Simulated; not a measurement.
# C₂H₈BFSi: one molecule under many settings, part 2 of 2

Gaussian basis; the settings change from run to run.

## (8) r2SCAN50/cc-pVDZ

Set apart from the defaults: high accuracy.

File in.yaml:

```yaml
crystal:
  periodic: [false, false, false]
  atoms:
    - {symbol: C, position_ang: [1.008443, -0.820879, 1.485214]}
    - {symbol: B, position_ang: [0.665533, -0.799950, -0.039150]}
    - {symbol: F, position_ang: [1.642143, -1.125190, -0.895174]}
    - {symbol: C, position_ang: [-0.715169, -0.419207, -0.642254]}
    - {symbol: Si, position_ang: [-0.836783, 1.438043, -0.926785]}
    - {symbol: H, position_ang: [0.937402, -1.857988, 1.838064]}
    - {symbol: H, position_ang: [0.322323, -0.229189, 2.093613]}
    - {symbol: H, position_ang: [2.034640, -0.499601, 1.679425]}
    - {symbol: H, position_ang: [-1.536200, -0.670692, 0.036374]}
    - {symbol: H, position_ang: [-0.885205, -0.898927, -1.610974]}
    - {symbol: H, position_ang: [-0.661638, 2.168397, 0.357602]}
    - {symbol: H, position_ang: [0.213942, 1.893883, -1.873861]}
    - {symbol: H, position_ang: [-2.169033, 1.786602, -1.487097]}
basis:
  gaussian: {orbitals: cc-pVDZ}
hamiltonian: {xc: {name: r2SCAN50}}
accuracy: high
output: {forces: true}
```

The run is started by

```sh
$ dft run in.yaml --threads 4 --pin off --events-out ev --progress --plain --max-ram 10444MiB
```

Log:

```text
Functional definition: r2SCAN50
  name "r2SCAN50"
  cite "Bursch, Neugebauer, Ehlert & Grimme, J. Chem. Phys. 156, 134105 (2022) doi:10.1063/5.0086040"
  cite "Furness, Kaplan, Ning, Perdew & Sun, J. Phys. Chem. Lett. 11, 8208 (2020) doi:10.1021/acs.jpclett.0c02405"
  cite "Furness, Kaplan, Ning, Perdew & Sun, J. Phys. Chem. Lett. 11, 9248 (2020) doi:10.1021/acs.jpclett.0c03077"
  parent r2scan
  parameter a = 0.5
  parameter k0 = 0.174
  parameter k1 = 0.065
  parameter a1 = 4.9479
  exchange = (1 - a)*r2scan_x(k0 = k0, k1 = k1, a1 = a1) + a*exact_x
  correlation = r2scan_c
2769 factors; integrals over basis functions are off by at most 3.9e-9 eV
mean field evaluation 1: about -13468.1044 eV, gradient 4.4e1 eV
mean field evaluation 2: about -13469.9979 eV, gradient 3.3e1 eV
mean field evaluation 4: about -13472.3701 eV, gradient 2.0e0 eV
mean field evaluation 8: about -13472.8149 eV, gradient 1.0e-1 eV
mean field evaluation 16: about -13472.8150 eV, gradient 3.5e-5 eV
mean field -13472.81502711 eV, -495.1168200442 hartree, gradient 9.7e-8 eV, S^2 0.000000; 0 other end points of the search recorded, 0 dependent functions left out
the calculation of the forces begins
reference -13472.81502764 eV, -495.1168200638 hartree; 24, 24 occupied and 90, 90 virtual orbitals, 2769 factors
Total energy: -13472.81502764 eV, -495.1168200638 hartree
Atom 0 at     1.008443    -0.820879     1.485214 Å, force    -0.031229     0.013090    -0.076234 eV/Å
Atom 1 at     0.665533    -0.799950    -0.039150 Å, force    -0.092249     0.028629     0.117866 eV/Å
Atom 2 at     1.642143    -1.125190    -0.895174 Å, force     0.028123    -0.011508    -0.021891 eV/Å
Atom 3 at    -0.715169    -0.419207    -0.642254 Å, force     0.059021    -0.091167     0.059242 eV/Å
Atom 4 at    -0.836783     1.438043    -0.926785 Å, force     0.003725     0.054131    -0.013853 eV/Å
Atom 5 at     0.937402    -1.857988     1.838064 Å, force    -0.002771     0.019283    -0.034341 eV/Å
Atom 6 at     0.322323    -0.229189     2.093613 Å, force     0.005775    -0.011277    -0.021396 eV/Å
Atom 7 at     2.034640    -0.499601     1.679425 Å, force    -0.015298    -0.009652    -0.023069 eV/Å
Atom 8 at    -1.536200    -0.670692     0.036374 Å, force     0.024179     0.003901    -0.009887 eV/Å
Atom 9 at    -0.885205    -0.898927    -1.610974 Å, force     0.018684     0.010197     0.019495 eV/Å
Atom 10 at    -0.661638     2.168397     0.357602 Å, force     0.001663     0.002229     0.010891 eV/Å
Atom 11 at     0.213942     1.893883    -1.873861 Å, force     0.005768     0.001321    -0.005774 eV/Å
Atom 12 at    -2.169033     1.786602    -1.487097 Å, force    -0.005391    -0.009177    -0.001049 eV/Å
Dipole moment:    -0.232463    -0.062655     0.191952 e Å
```

Wall time 4.8 s (4 threads of Intel Xeon 6975P-C, shared host); peak memory 0.64 GiB.

Largest force 0.152 eV/Å, dipole 1.48 D.

## (9) r2SCAN0/6-31G

Set apart from the defaults: coordinates scaled by 0.96, D4 dispersion, relativity set to none.

File in.yaml:

```yaml
crystal:
  periodic: [false, false, false]
  atoms:
    - {symbol: C, position_ang: [0.968106, -0.788044, 1.425806]}
    - {symbol: B, position_ang: [0.638912, -0.767952, -0.037584]}
    - {symbol: F, position_ang: [1.576458, -1.080183, -0.859367]}
    - {symbol: C, position_ang: [-0.686563, -0.402439, -0.616564]}
    - {symbol: Si, position_ang: [-0.803312, 1.380521, -0.889714]}
    - {symbol: H, position_ang: [0.899906, -1.783668, 1.764541]}
    - {symbol: H, position_ang: [0.309430, -0.220022, 2.009869]}
    - {symbol: H, position_ang: [1.953254, -0.479617, 1.612248]}
    - {symbol: H, position_ang: [-1.474752, -0.643864, 0.034919]}
    - {symbol: H, position_ang: [-0.849797, -0.862970, -1.546535]}
    - {symbol: H, position_ang: [-0.635172, 2.081661, 0.343298]}
    - {symbol: H, position_ang: [0.205384, 1.818128, -1.798907]}
    - {symbol: H, position_ang: [-2.082271, 1.715138, -1.427613]}
basis:
  gaussian: {orbitals: 6-31G}
hamiltonian: {xc: {name: r2SCAN0}, dispersion: d4, pseudopotentials: {relativity: none}}
output: {forces: true}
```

Launched as before.

Log:

```text
Functional definition: r2SCAN0
  name "r2SCAN0"
  cite "Bursch, Neugebauer, Ehlert & Grimme, J. Chem. Phys. 156, 134105 (2022) doi:10.1063/5.0086040"
  cite "Furness, Kaplan, Ning, Perdew & Sun, J. Phys. Chem. Lett. 11, 8208 (2020) doi:10.1021/acs.jpclett.0c02405"
  cite "Furness, Kaplan, Ning, Perdew & Sun, J. Phys. Chem. Lett. 11, 9248 (2020) doi:10.1021/acs.jpclett.0c03077"
  parent r2scan
  parameter a = 0.25
  parameter k0 = 0.174
  parameter k1 = 0.065
  parameter a1 = 4.9479
  exchange = (1 - a)*r2scan_x(k0 = k0, k1 = k1, a1 = a1) + a*exact_x
  correlation = r2scan_c
851 factors; integrals over basis functions are off by at most 1.7e-4 eV
mean field evaluation 1: about -13463.4828 eV, gradient 5.2e1 eV
mean field evaluation 2: about -13464.3566 eV, gradient 4.6e1 eV
mean field evaluation 4: about -13469.3311 eV, gradient 1.1e0 eV
mean field evaluation 8: about -13469.5697 eV, gradient 5.1e-2 eV
mean field evaluation 16: about -13469.5697 eV, gradient 1.2e-5 eV
mean field -13469.56972658 eV, -494.9975574497 hartree, gradient 1.2e-5 eV, S^2 0.000000; 0 other end points of the search recorded, 0 dependent functions left out
the calculation of the forces begins
reference -13469.56973362 eV, -494.9975577084 hartree; 24, 24 occupied and 41, 41 virtual orbitals, 851 factors
Total energy: -13469.64484930 eV, -495.0003181587 hartree
Atom 0 at     0.968106    -0.788044     1.425806 Å, force    -0.063094     0.114371     0.193513 eV/Å
Atom 1 at     0.638912    -0.767952    -0.037584 Å, force    -2.129863     0.645079     1.860504 eV/Å
Atom 2 at     1.576458    -1.080183    -0.859367 Å, force     3.638648    -1.205488    -3.163552 eV/Å
Atom 3 at    -0.686563    -0.402439    -0.616564 Å, force    -0.260068    -0.594580     0.085250 eV/Å
Atom 4 at    -0.803312     1.380521    -0.889714 Å, force    -0.039972     0.875128    -0.156060 eV/Å
Atom 5 at     0.899906    -1.783668     1.764541 Å, force    -0.087391    -1.545322     0.567672 eV/Å
Atom 6 at     0.309430    -0.220022     2.009869 Å, force    -1.024649     0.904340     0.941250 eV/Å
Atom 7 at     1.953254    -0.479617     1.612248 Å, force     1.551946     0.498238     0.321886 eV/Å
Atom 8 at    -1.474752    -0.643864     0.034919 Å, force    -1.219965    -0.505140     0.991944 eV/Å
Atom 9 at    -0.849797    -0.862970    -1.546535 Å, force    -0.265661    -0.836083    -1.404213 eV/Å
Atom 10 at    -0.635172     2.081661     0.343298 Å, force     0.175033     0.761325     1.255115 eV/Å
Atom 11 at     0.205384     1.818128    -1.798907 Å, force     1.029083     0.499331    -0.936685 eV/Å
Atom 12 at    -2.082271     1.715138    -1.427613 Å, force    -1.304046     0.388802    -0.556623 eV/Å
Dipole moment:    -0.245091    -0.049838     0.196642 e Å
```

Run time: 1 s. Hardware: 4 threads of Intel Xeon 6975P-C, shared host.

Largest force 4.970 eV/Å, dipole 1.53 D.

## (10) wB97M-V/def2-mTZVP

This run has coordinates scaled by 0.92, high accuracy.

File in.yaml:

```yaml
crystal:
  periodic: [false, false, false]
  atoms:
    - {symbol: C, position_ang: [0.927768, -0.755209, 1.366397]}
    - {symbol: B, position_ang: [0.612291, -0.735954, -0.036018]}
    - {symbol: F, position_ang: [1.510772, -1.035175, -0.823560]}
    - {symbol: C, position_ang: [-0.657956, -0.385671, -0.590874]}
    - {symbol: Si, position_ang: [-0.769840, 1.322999, -0.852642]}
    - {symbol: H, position_ang: [0.862410, -1.709349, 1.691019]}
    - {symbol: H, position_ang: [0.296537, -0.210854, 1.926124]}
    - {symbol: H, position_ang: [1.871869, -0.459633, 1.545071]}
    - {symbol: H, position_ang: [-1.413304, -0.617036, 0.033464]}
    - {symbol: H, position_ang: [-0.814388, -0.827013, -1.482096]}
    - {symbol: H, position_ang: [-0.608707, 1.994925, 0.328994]}
    - {symbol: H, position_ang: [0.196826, 1.742372, -1.723952]}
    - {symbol: H, position_ang: [-1.995510, 1.643674, -1.368129]}
basis:
  gaussian: {orbitals: def2-mTZVP}
hamiltonian: {xc: {name: wB97M-V}}
accuracy: high
output: {forces: true}
```

Launched as before.

Log:

```text
Functional definition: wB97M-V
  name "wB97M-V"
  cite "Mardirossian & Head-Gordon, J. Chem. Phys. 144, 214110 (2016) doi:10.1063/1.4952647"
  cite "Becke, J. Chem. Phys. 107, 8554 (1997) doi:10.1063/1.475007"
  cite "Vydrov & Van Voorhis, J. Chem. Phys. 133, 244103 (2010) doi:10.1063/1.3521275"
  # Of w^i u^j: cxij and so on, Table III.
  parameter omega = 0.3/bohr
  parameter cx = 0.15
  parameter cx01 = 1.007
  parameter cx10 = 0.259
  parameter css00 = 0.443
  parameter css04 = -1.437
  parameter css10 = -4.535
  parameter css20 = -3.390
  parameter css43 = 4.278
  parameter cos00 = 1.000
  parameter cos10 = 1.358
  parameter cos20 = 2.924
  parameter cos21 = -8.812
  parameter cos60 = -1.390
  parameter cos61 = 9.142
  parameter b = 6.0
  parameter c = 0.01
  gx(w, u) = 1 - cx + cx01*u + cx10*w
  gss(w, u) = css00 + css04*u^4 + css10*w + css20*w^2 + css43*w^4*u^3
  gos(w, u) = cos00 + cos10*w + (cos20 + cos21*u)*w^2 + (cos60 + cos61*u)*w^6
  exchange = spin_sum(e_x_unif_sr(omega)*gx(b97_w, b97_u_x)) + cx*exact_x_sr(omega) + exact_x_lr(omega)
  correlation = spin_sum(e_c_pw_mod_same_spin*gss(b97_w, b97_u_same))
      + integral(e_c_pw_mod_opposite_spin*gos(b97_w_opposite, b97_u_opposite)) + vv10(b, c)
2619 factors; integrals over basis functions are off by at most 4.1e-9 eV
450 factors; integrals over basis functions are off by at most 2.5e-9 eV
mean field evaluation 1: about -13466.1214 eV, gradient 6.3e1 eV
mean field evaluation 2: about -13470.1522 eV, gradient 4.3e1 eV
mean field evaluation 4: about -13473.7144 eV, gradient 1.8e0 eV
mean field evaluation 8: about -13473.8620 eV, gradient 1.5e-1 eV
mean field evaluation 16: about -13473.8621 eV, gradient 3.2e-5 eV
mean field -13473.86207531 eV, -495.1552983560 hartree, gradient 4.6e-8 eV, S^2 0.000000; 0 other end points of the search recorded, 0 dependent functions left out
the calculation of the forces begins
reference -13473.86208130 eV, -495.1552985760 hartree; 24, 24 occupied and 98, 98 virtual orbitals, 2619 factors
Total energy: -13473.86208130 eV, -495.1552985760 hartree
Atom 0 at     0.927768    -0.755209     1.366397 Å, force    -0.015301     0.354644     0.666868 eV/Å
Atom 1 at     0.612291    -0.735954    -0.036018 Å, force    -1.938205     0.503307     1.696275 eV/Å
Atom 2 at     1.510772    -1.035175    -0.823560 Å, force     5.484136    -1.827841    -4.772646 eV/Å
Atom 3 at    -0.657956    -0.385671    -0.590874 Å, force    -0.721737    -0.128300    -0.148044 eV/Å
Atom 4 at    -0.769840     1.322999    -0.852642 Å, force    -0.169104     1.000321    -0.195922 eV/Å
Atom 5 at     0.862410    -1.709349     1.691019 Å, force    -0.223088    -3.443985     1.237241 eV/Å
Atom 6 at     0.296537    -0.210854     1.926124 Å, force    -2.307324     1.999195     2.221468 eV/Å
Atom 7 at     1.871869    -0.459633     1.545071 Å, force     3.506279     1.088002     0.755435 eV/Å
Atom 8 at    -1.413304    -0.617036     0.033464 Å, force    -2.822755    -0.892418     2.240244 eV/Å
Atom 9 at    -0.814388    -0.827013    -1.482096 Å, force    -0.621203    -1.687563    -3.253142 eV/Å
Atom 10 at    -0.608707     1.994925     0.328994 Å, force     0.324846     1.401858     2.350572 eV/Å
Atom 11 at     0.196826     1.742372    -1.723952 Å, force     1.942360     0.901994    -1.756650 eV/Å
Atom 12 at    -1.995510     1.643674    -1.368129 Å, force    -2.438903     0.730786    -1.041699 eV/Å
Dipole moment:    -0.185991    -0.107456     0.140654 e Å
```

It took 16 s on 4 threads of Intel Xeon 6975P-C, shared host; peak memory 0.98 GiB.

Largest force 7.496 eV/Å, dipole 1.23 D.

## (11) The runs in one table

```csv
level,charge,multiplicity,geometry,functions,energy (eV),time
r2SCAN50/x2c-TZVPPall,0,3,"relaxed, point charge",278,-13488.473,9 s
HSE06/ANO-RCC-VTZP,0,1,relaxed,266,-13490.293,2.6 min
wB97X/def2-SVPD,0,3,shaken,171,-13459.890,27 s
r2SCANh/pcseg-2,1,2,"shaken, point charge",266,-13460.905,36 s
BHLYP/aug-cc-pVTZ,0,1,scaled,418,-13465.539,3.9 s
wPBEh/aug-cc-pVDZ,0,1,scaled,191,-13466.395,2.3 s
r2SCAN50/cc-pVDZ,0,1,relaxed,114,-13472.815,4.8 s
r2SCAN0/6-31G,0,1,scaled,65,-13469.645,1 s
wB97M-V/def2-mTZVP,0,1,scaled,122,-13473.862,16 s
```

## (12) Outcome

What follows sums up all 2 parts.

```
                                         quantity                        value
                                             runs                            9
                                         quickest           r2SCAN0/6-31G, 1 s
                                          slowest  HSE06/ANO-RCC-VTZP, 2.6 min
spread of total energies, same state and geometry                      17.5 eV
                  dipole, same state and geometry               1.44 to 1.48 D
```

In words: Run time spans a factor of 157, from r2SCAN0/6-31G to HSE06/ANO-RCC-VTZP. The jobs differ in tasks and options as well as level. The totals spread over 17 eV; they can't be compared across methods or bases. Some of these runs are scalar-relativistic and others not, which shifts the totals of all-electron atoms past neon by several eV an atom and more; core potentials, where a basis has them, take the core out of the total altogether. At the PBE0-D4/def2-TZVP geometry and in the same state, the sound runs without point charges leave forces up to 0.15 eV/Å (r2SCAN50/cc-pVDZ), against 7.5 eV/Å where the atoms were moved.
